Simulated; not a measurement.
# AgPdO2: single points about a listed cell, part 2 of 2

Aim: see how energy, forces, stress and gap of AgPdO2 answer to moves of single atoms, further strains and shifts, distortions that keep the symmetry, other functionals. Nothing is relaxed unless a step says so.

DFT PBEsol, scalar-relativistic, plane waves, PAW. Earlier steps stand in the parts before.

**4. A change within a subgroup**

The change: strain xx, yy, zz, yz, xz, xy = +1.7, -2.0, -0.7, +0.0, +0.0, +0.0 %; atoms moved by 0.10 Å root mean square, at most 0.15 Å.

input.yaml

```yaml
crystal:
  lattice:
    - [3.054474737, 0.0, 0.0]
    - [0.0, 3.2800601431, 0.0]
    - [0.0, 0.0, 5.3869139115]
  atoms:
    - { symbol: Ag, position: [0.5, 0.4740832685, 0.5] }
    - { symbol: Pd, position: [0.0, 0.0444704653, 0.0] }
    - { symbol: O, position: [0.5, -0.0092768669, 0.257985629] }
    - { symbol: O, position: [0.5, -0.0092768669, 0.742014371] }
basis:
  ecutwfc: 420
kpoints:
  mp_grid: { grid: [14, 12, 8] }
hamiltonian:
  xc: pbesol
scf:
  occupations: { method: gaussian, width: 0.1 }
output:
  forces: true
  stress: true
  eigenvalues: true
```

On the command line:

```console
> dft run input.yaml --threads 1 --pin off --max-ram 1331MiB --backend cpu --events-out ev --progress --plain --runs-dir out
```

Log:

```text
Warning: RAYON_NUM_THREADS=1 ignored (pool sized by the plan → 1); use --threads N
Engine: dft, x86_64-unknown-linux-gnu
Pseudopotentials: kind: paw
Pseudopotential: Ag, paw, valence charge 19, recommended cutoff 420 eV (normal), Ag.paw
Pseudopotential: Pd, paw, valence charge 18, recommended cutoff 420 eV (normal), Pd.paw
Pseudopotential: O, paw, valence charge 6, recommended cutoff 420 eV (normal), O.paw
Functional definition: PBEsol
  exchange = pbesol_x
  correlation = pbesol_c
Crystal: 4 atoms, lattice volume = 53.971 Å³
Basis set: ecut = 420 eV, 1075 PW (Γ), exchange–correlation on 48×48×80 points (8 copies of the dense FFT grid, shifted against one another)
Bands: 30, of which v1, the nominal top of the filled ones, is band 25 counted from 1 (24 counted from 0)
Symmetry: 4 space group operations
Space group: Pmm2 (ITA 25), of the structure as read, at distance tolerance 3.8e-5 Å
k-points: 280 of 1344 (time reversal used)
Non-local potential: Ag, projectors of the file, l = 0: 3, l = 1: 2, l = 2: 2, l = 3: 1
Non-local potential: Pd, projectors of the file, l = 0: 2, l = 1: 2, l = 2: 2, l = 3: 1
Non-local potential: O, projectors of the file, l = 0: 2, l = 1: 2, l = 2: 1
PAW form: soft (Blöchl's): semilocal exchange-correlation on the pseudo side does not see the compensation charge
PAW frozen core: Ag, regenerated for the run's functional, and the local potential with it (the file was generated under x = pbe(κ = 0.804, μ = 0.2195149727645171), c = pbe(β = 0.06672455060314922))
PAW frozen core: Pd, regenerated for the run's functional, and the local potential with it (the file was generated under x = pbe(κ = 0.804, μ = 0.2195149727645171), c = pbe(β = 0.06672455060314922))
PAW frozen core: O, regenerated for the run's functional, and the local potential with it (the file was generated under x = pbe(κ = 0.804, μ = 0.2195149727645171), c = pbe(β = 0.06672455060314922))
PAW one-centre angular grid: Ag, 590 points (default); XC on 64 Gauss nodes
PAW one-centre angular grid: Pd, 590 points (default); XC on 64 Gauss nodes
PAW one-centre angular grid: O, 110 points (default); XC on 64 Gauss nodes
Initial density: superposition of atomic densities (neutral atoms: chi_scale 0, normalization atom), corrected by the library's trained network
Initial wavefunctions: pseudopotential atomic-orbital guess
Functional: x = pbesol(κ = 0.804, μ = 0.12345679012345678), c = pbesol(β = 0.046)
SCF iter   1: F=—  HF=-15546.538288 eV  |F-HF|=—  |Δ(HF+E_count)|=         —  Δρ=1.54e-2  dr2=1.04e-1  ethr=1.77e-3  ⟨swp⟩=5.5  Hψ=32224  notcnv=0
preconditioner: auto → LDOS  [metal: Δε(μ)=0.008 eV  Ē_g=10.894 eV  σ=0.100 eV  W_gap=0.04  n_scr=16 (ndim 8)  ℏωp=29.0 eV  f_vac=0.036  D(μ)=1.74/eV (n_scr^D=16)  β→1.0]
SCF iter   2: F=—  HF=-15546.537549 eV  |F-HF|=—  |Δ(HF+E_count)|=   7.39e-4  Δρ=1.47e-2  dr2=8.22e-2  ethr=2.13e-4  ⟨swp⟩=2.1  Hψ=18123  notcnv=0  defer=299
SCF iter   3: F=—  HF=-15546.509856 eV  |F-HF|=—  |Δ(HF+E_count)|=   2.77e-2  Δρ=1.73e-3  dr2=1.22e-3  ethr=1.68e-4  ⟨swp⟩=2.1  Hψ=14237  notcnv=0  defer=299
SCF iter   4: F=—  HF=-15546.509616 eV  |F-HF|=—  |Δ(HF+E_count)|=   2.39e-4  Δρ=7.03e-4  dr2=2.46e-4  ethr=2.48e-6  ⟨swp⟩=2.6  Hψ=14485  notcnv=0  defer=299
SCF iter   5: F=—  HF=-15546.509570 eV  |F-HF|=—  |Δ(HF+E_count)|=   4.67e-5  Δρ=1.89e-4  dr2=1.67e-5  ethr=5.03e-7  ⟨swp⟩=2.4  Hψ=11671  notcnv=0  defer=299
SCF iter   6: F=—  HF=-15546.509555 eV  |F-HF|=—  |Δ(HF+E_count)|=   1.46e-5  Δρ=4.08e-5  dr2=9.75e-7  ethr=3.40e-8  ⟨swp⟩=2.5  Hψ=12204  notcnv=0  defer=299
SCF iter   7: F=—  HF=-15546.509555 eV  |F-HF|=—  |Δ(HF+E_count)|=   2.37e-7  Δρ=1.54e-5  dr2=1.16e-7  ethr=2.04e-10  ⟨swp⟩=8.6  Hψ=35103  notcnv=0
SCF iter   8: F=-15546.509555 eV  HF=-15546.509555 eV  |F-HF|=1.12e-9  |Δ(HF+E_count)|=   1.54e-8  Δρ=2.18e-6  dr2=2.32e-9  ethr=2.04e-10  ⟨swp⟩=4.0  Hψ=25498  notcnv=0
SCF 1 converged in 8 iterations: F = -15546.509555 eV  dr2 = 2.32e-9
SCF converged after 8 iterations
Free energy (F): -15546.509555 eV
Harris-Foulkes:  -15546.509555 eV  (|F-HF|=1.12e-9)
Internal energy: -15546.500740 eV  (E = F + TS)
E sigma→0 (E₀):  -15546.505147 eV
Entropy (-TS):   -0.008815 eV (-2.204 meV/atom)
Fermi energy:    12.160307 eV
--- Per-component energies (eV) ---
  E_band       = -575.310879
  E_kinetic    = 1380.663896
  E_local      = -5534.415944  (includes V_loc(G=0)·N_el)
  E_nonlocal   = 400.808540
  E_hartree    = 2306.418936
  E_xc         = -492.717673
  E_vxc        = -626.781463  (∫ρ·V_xc dr)
  E_paw        = -7821.881067  (= ΣΔE_a)
  E_vpaw       = -808.430332  (= ΣTr[D̂ρ^β])
  E_aug_tail   = 0.005163  (compensation charges beyond the density's cutoff)
  E_ewald      = -5786.078429
  E_core_change = 0.695839  (= ΣΔE_core)
  E_smearing   = -0.008815  (= −TS)
  E_closure    = -0.000000  (closes the sum)
  Σ components = -15546.509555   (vs F -15546.509555, Δ=0.00e0)
--- Forces (eV/Å), atoms counted from 1 ---
  atom   1  Ag     0.00000000     0.93308119     0.00000000
  atom   2  Pd     0.00000000    -1.38691737     0.00000000
  atom   3  O      0.00000000     0.22692010    -1.38473905
  atom   4  O      0.00000000     0.22692010     1.38473905
  max |Σ_I F_I| component: 4.02e-6 eV/Å
--- Stress (GPa, compression-positive) ---
       -8.629282       0.000000       0.000000
        0.000000       4.112957       0.000000
        0.000000       0.000000      -3.340698
  P = ⅓ Tr σ = -2.6190 GPa (-26.190 kbar)
--- Band table (eV; the first three rows and the last of 280) ---
  k-point 0: bands = ["-79.6068", "-72.3352", "-43.1848", "-43.1352", "-42.9981", "-38.3264", "-38.3033", "-37.5458", "-7.3049", "-6.1546", "3.9467", "5.2781", "5.9960", "7.1442", "7.9257", "8.0855", "8.4972", "8.7586", "8.7775", "9.3393", "9.3495", "10.0939", "10.6340", "10.8007", "13.2156", "13.4580", "13.8154", "17.2946", "19.6344", "24.7455"]
  k-point 1: bands = ["-79.6068", "-72.3352", "-43.1848", "-43.1351", "-42.9981", "-38.3264", "-38.3033", "-37.5458", "-7.2676", "-6.2062", "4.0739", "5.2860", "6.0147", "7.1470", "7.7966", "8.0345", "8.2725", "8.6141", "9.0044", "9.1643", "9.5690", "10.2483", "10.6450", "10.7284", "13.1270", "13.6682", "13.7529", "17.0930", "20.0086", "24.7741"]
  k-point 2: bands = ["-79.6068", "-72.3352", "-43.1847", "-43.1351", "-42.9981", "-38.3265", "-38.3033", "-37.5458", "-7.1595", "-6.3485", "4.4375", "5.3053", "6.0633", "7.1061", "7.3889", "7.9082", "7.9399", "8.6042", "8.8595", "9.5438", "9.5861", "10.5365", "10.6392", "10.6816", "12.8905", "13.5932", "14.1814", "16.6622", "20.9222", "24.8508"]
  k-point 279: bands = ["-79.6035", "-72.3293", "-43.2047", "-43.1287", "-43.0393", "-38.4051", "-38.2897", "-37.5658", "-6.5081", "-6.3204", "5.7709", "5.8999", "6.2199", "6.2657", "6.3356", "6.7526", "7.7814", "8.5313", "9.2557", "10.0234", "10.3812", "10.6055", "10.7046", "11.5278", "11.9463", "12.9181", "16.3496", "17.2806", "22.0330", "22.6986"]
```

Wall time 65 s (1 thread of an x86-64 CPU, shared host); peak memory 0.6 GiB.

**5. A change within the space group**

Against the listed cell: strain xx, yy, zz, yz, xz, xy = +1.7, -6.6, +3.1, +0.0, +0.0, +0.0 %; atoms moved by 0.06 Å root mean square, at most 0.08 Å.

input.yaml

```yaml
crystal:
  lattice:
    - [3.056037082, 0.0, 0.0]
    - [0.0, 3.1270609603, 0.0]
    - [0.0, 0.0, 5.593101713]
  atoms:
    - { symbol: Ag, position: [0.5, 0.5, 0.5] }
    - { symbol: Pd, position: [0.0, 0.0, 0.0] }
    - { symbol: O, position: [0.5, 0.0, 0.2303960953] }
    - { symbol: O, position: [0.5, 0.0, 0.7696039047] }
basis:
  ecutwfc: 420
kpoints:
  mp_grid: { grid: [14, 12, 8] }
hamiltonian:
  xc: pbesol
scf:
  occupations: { method: gaussian, width: 0.1 }
output:
  forces: true
  stress: true
  eigenvalues: true
```

On the command line:

```console
> dft run input.yaml --threads 1 --pin off --max-ram 1331MiB --backend cpu --events-out ev --progress --plain --runs-dir out
```

Log:

```text
Warning: RAYON_NUM_THREADS=1 ignored (pool sized by the plan → 1); use --threads N
Engine: dft, x86_64-unknown-linux-gnu
Pseudopotentials: kind: paw
Pseudopotential: Ag, paw, valence charge 19, recommended cutoff 420 eV (normal), Ag.paw
Pseudopotential: Pd, paw, valence charge 18, recommended cutoff 420 eV (normal), Pd.paw
Pseudopotential: O, paw, valence charge 6, recommended cutoff 420 eV (normal), O.paw
Functional definition: PBEsol
  exchange = pbesol_x
  correlation = pbesol_c
Crystal: 4 atoms, lattice volume = 53.450 Å³
Basis set: ecut = 420 eV, 1043 PW (Γ), exchange–correlation on 48×48×80 points (8 copies of the dense FFT grid, shifted against one another)
Bands: 30, of which v1, the nominal top of the filled ones, is band 25 counted from 1 (24 counted from 0)
Symmetry: 8 space group operations
Space group: Pmmm (ITA 47), of the structure as read, at distance tolerance 3.8e-5 Å
k-points: 280 of 1344
Non-local potential: Ag, projectors of the file, l = 0: 3, l = 1: 2, l = 2: 2, l = 3: 1
Non-local potential: Pd, projectors of the file, l = 0: 2, l = 1: 2, l = 2: 2, l = 3: 1
Non-local potential: O, projectors of the file, l = 0: 2, l = 1: 2, l = 2: 1
PAW form: soft (Blöchl's): semilocal exchange-correlation on the pseudo side does not see the compensation charge
PAW frozen core: Ag, regenerated for the run's functional, and the local potential with it (the file was generated under x = pbe(κ = 0.804, μ = 0.2195149727645171), c = pbe(β = 0.06672455060314922))
PAW frozen core: Pd, regenerated for the run's functional, and the local potential with it (the file was generated under x = pbe(κ = 0.804, μ = 0.2195149727645171), c = pbe(β = 0.06672455060314922))
PAW frozen core: O, regenerated for the run's functional, and the local potential with it (the file was generated under x = pbe(κ = 0.804, μ = 0.2195149727645171), c = pbe(β = 0.06672455060314922))
PAW one-centre angular grid: Ag, 590 points (default); XC on 64 Gauss nodes
PAW one-centre angular grid: Pd, 590 points (default); XC on 64 Gauss nodes
PAW one-centre angular grid: O, 110 points (default); XC on 64 Gauss nodes
Initial density: superposition of atomic densities (neutral atoms: chi_scale 0, normalization atom), corrected by the library's trained network
Initial wavefunctions: pseudopotential atomic-orbital guess
Functional: x = pbesol(κ = 0.804, μ = 0.12345679012345678), c = pbesol(β = 0.046)
SCF iter   1: F=—  HF=-15546.750777 eV  |F-HF|=—  |Δ(HF+E_count)|=         —  Δρ=1.56e-2  dr2=1.15e-1  ethr=1.77e-3  ⟨swp⟩=5.4  Hψ=32841  notcnv=0
preconditioner: auto → LDOS  [metal: Δε(μ)=0.014 eV  Ē_g=10.950 eV  σ=0.100 eV  W_gap=0.08  n_scr=16 (ndim 8)  ℏωp=29.2 eV  f_vac=0.032  D(μ)=1.90/eV (n_scr^D=16)  β→1.0]
SCF iter   2: F=—  HF=-15546.751811 eV  |F-HF|=—  |Δ(HF+E_count)|=   1.03e-3  Δρ=1.53e-2  dr2=9.12e-2  ethr=2.35e-4  ⟨swp⟩=2.1  Hψ=17852  notcnv=0  defer=282
SCF iter   3: F=—  HF=-15546.721816 eV  |F-HF|=—  |Δ(HF+E_count)|=   3.00e-2  Δρ=2.35e-3  dr2=3.74e-3  ethr=1.86e-4  ⟨swp⟩=2.0  Hψ=13624  notcnv=0  defer=282
SCF iter   4: F=—  HF=-15546.721373 eV  |F-HF|=—  |Δ(HF+E_count)|=   4.42e-4  Δρ=1.10e-3  dr2=5.60e-4  ethr=7.64e-6  ⟨swp⟩=1.0  Hψ=8119  notcnv=0  defer=282
SCF iter   5: F=—  HF=-15546.721268 eV  |F-HF|=—  |Δ(HF+E_count)|=   1.05e-4  Δρ=2.63e-4  dr2=3.28e-5  ethr=1.14e-6  ⟨swp⟩=2.4  Hψ=12133  notcnv=0  defer=282
SCF iter   6: F=—  HF=-15546.721277 eV  |F-HF|=—  |Δ(HF+E_count)|=   9.17e-6  Δρ=5.42e-5  dr2=1.36e-6  ethr=6.69e-8  ⟨swp⟩=2.0  Hψ=11329  notcnv=0  defer=282
SCF iter   7: F=—  HF=-15546.721277 eV  |F-HF|=—  |Δ(HF+E_count)|=   3.51e-7  Δρ=2.06e-5  dr2=2.03e-7  ethr=2.78e-9  ⟨swp⟩=2.0  Hψ=13599  notcnv=0  defer=282
SCF iter   8: F=-15546.721277 eV  HF=-15546.721277 eV  |F-HF|=2.95e-9  |Δ(HF+E_count)|=   3.90e-8  Δρ=3.75e-6  dr2=5.06e-9  ethr=2.04e-10  ⟨swp⟩=8.0  Hψ=31285  notcnv=0
SCF 1 converged in 8 iterations: F = -15546.721277 eV  dr2 = 5.06e-9
SCF converged after 8 iterations
Free energy (F): -15546.721277 eV
Harris-Foulkes:  -15546.721277 eV  (|F-HF|=2.95e-9)
Internal energy: -15546.711486 eV  (E = F + TS)
E sigma→0 (E₀):  -15546.716381 eV
Entropy (-TS):   -0.009791 eV (-2.448 meV/atom)
Fermi energy:    12.300915 eV
--- Per-component energies (eV) ---
  E_band       = -567.049974
  E_kinetic    = 1381.897005
  E_local      = -5489.228357  (includes V_loc(G=0)·N_el)
  E_nonlocal   = 400.920051
  E_hartree    = 2287.953172
  E_xc         = -492.943460
  E_vxc        = -627.081380  (∫ρ·V_xc dr)
  E_paw        = -7822.519653  (= ΣΔE_a)
  E_vpaw       = -809.468727  (= ΣTr[D̂ρ^β])
  E_aug_tail   = 0.005193  (compensation charges beyond the density's cutoff)
  E_ewald      = -5813.491276
  E_core_change = 0.695839  (= ΣΔE_core)
  E_smearing   = -0.009791  (= −TS)
  E_closure    = 0.000000  (closes the sum)
  Σ components = -15546.721277   (vs F -15546.721277, Δ=0.00e0)
--- Forces (eV/Å), atoms counted from 1 ---
  atom   1  Ag     0.00000000     0.00000000     0.00000000
  atom   2  Pd    -0.00000000     0.00000000     0.00000000
  atom   3  O      0.00000000     0.00000000     0.30531342
  atom   4  O      0.00000000     0.00000000    -0.30531342
  max |Σ_I F_I| component: 1.89e-29 eV/Å
--- Stress (GPa, compression-positive) ---
       -3.271637       0.000000       0.000000
        0.000000       1.416762       0.000000
        0.000000       0.000000      -1.482116
  P = ⅓ Tr σ = -1.1123 GPa (-11.123 kbar)
--- Band table (eV; the first three rows and the last of 280) ---
  k-point 0: bands = ["-79.1121", "-72.4949", "-42.6389", "-42.6180", "-42.5933", "-38.5203", "-38.4127", "-37.7095", "-7.1402", "-6.0008", "4.0892", "5.4809", "6.3511", "7.4519", "7.9556", "8.8360", "8.9177", "8.9273", "9.0356", "9.0937", "9.2532", "9.9918", "10.4533", "10.8241", "13.0697", "13.5028", "14.7073", "17.5323", "19.8570", "25.9558"]
  k-point 1: bands = ["-79.1121", "-72.4949", "-42.6389", "-42.6180", "-42.5933", "-38.5203", "-38.4127", "-37.7095", "-7.1115", "-6.0408", "4.2053", "5.4935", "6.3708", "7.4377", "7.8387", "8.5318", "8.7435", "8.7815", "9.0941", "9.3098", "9.3620", "10.2260", "10.4527", "10.8017", "12.9772", "13.6990", "14.6568", "17.3999", "20.1240", "25.9964"]
  k-point 2: bands = ["-79.1121", "-72.4949", "-42.6389", "-42.6180", "-42.5933", "-38.5203", "-38.4127", "-37.7095", "-7.0325", "-6.1470", "4.5380", "5.5251", "6.4219", "7.2142", "7.6061", "8.2128", "8.4438", "8.6983", "9.0952", "9.3011", "9.7378", "10.4512", "10.7072", "10.7353", "12.7125", "14.1883", "14.5311", "17.0777", "20.8327", "26.0588"]
  k-point 279: bands = ["-79.1079", "-72.4873", "-42.6722", "-42.6335", "-42.6101", "-38.6055", "-38.3954", "-37.7505", "-6.2542", "-6.1509", "6.0780", "6.2142", "6.2184", "6.3947", "6.5743", "6.6840", "8.1803", "9.3629", "9.3769", "9.5586", "10.3271", "10.6946", "11.2685", "11.5566", "12.3135", "13.4424", "16.7827", "17.2854", "21.6837", "22.7505"]
```

Wall time 36 s (1 thread of an x86-64 CPU, shared host); peak memory 0.6 GiB.

**6. Results**

The summary covers parts 1 to 2.

```
step                                 case  energy (meV/atom)  pressure (GPa)  largest force (eV/Å)  gap on the mesh (eV)
   2  functional and cell changed: r2SCAN                n/a             8.1                  3.16                  0.00
   3              a single atom displaced               +0.0            -1.6                  2.12                  0.00
   4           a change within a subgroup             +14.4*            -2.6                  1.40                  0.00
   5      a change within the space group             -38.4*            -1.1                  0.31                  0.00
```

Energies are counted from step 3, with the smearing taken to zero; a star marks another k mesh, which can shift energies by itself, so starred rows don't rank against the others. Other atoms or functionals have another zero of energy (n/a). A gap of 0.00 means none on the mesh at this level.

What this shows: Among the distorted cells of the listed formula and level the largest force, 2.12 eV/Å, acts on O4 in step 3. The distorted cells of the listed formula and level show no gap on the mesh. Spin polarisation is off in the runs that give these values; a magnetic solution could lie lower.
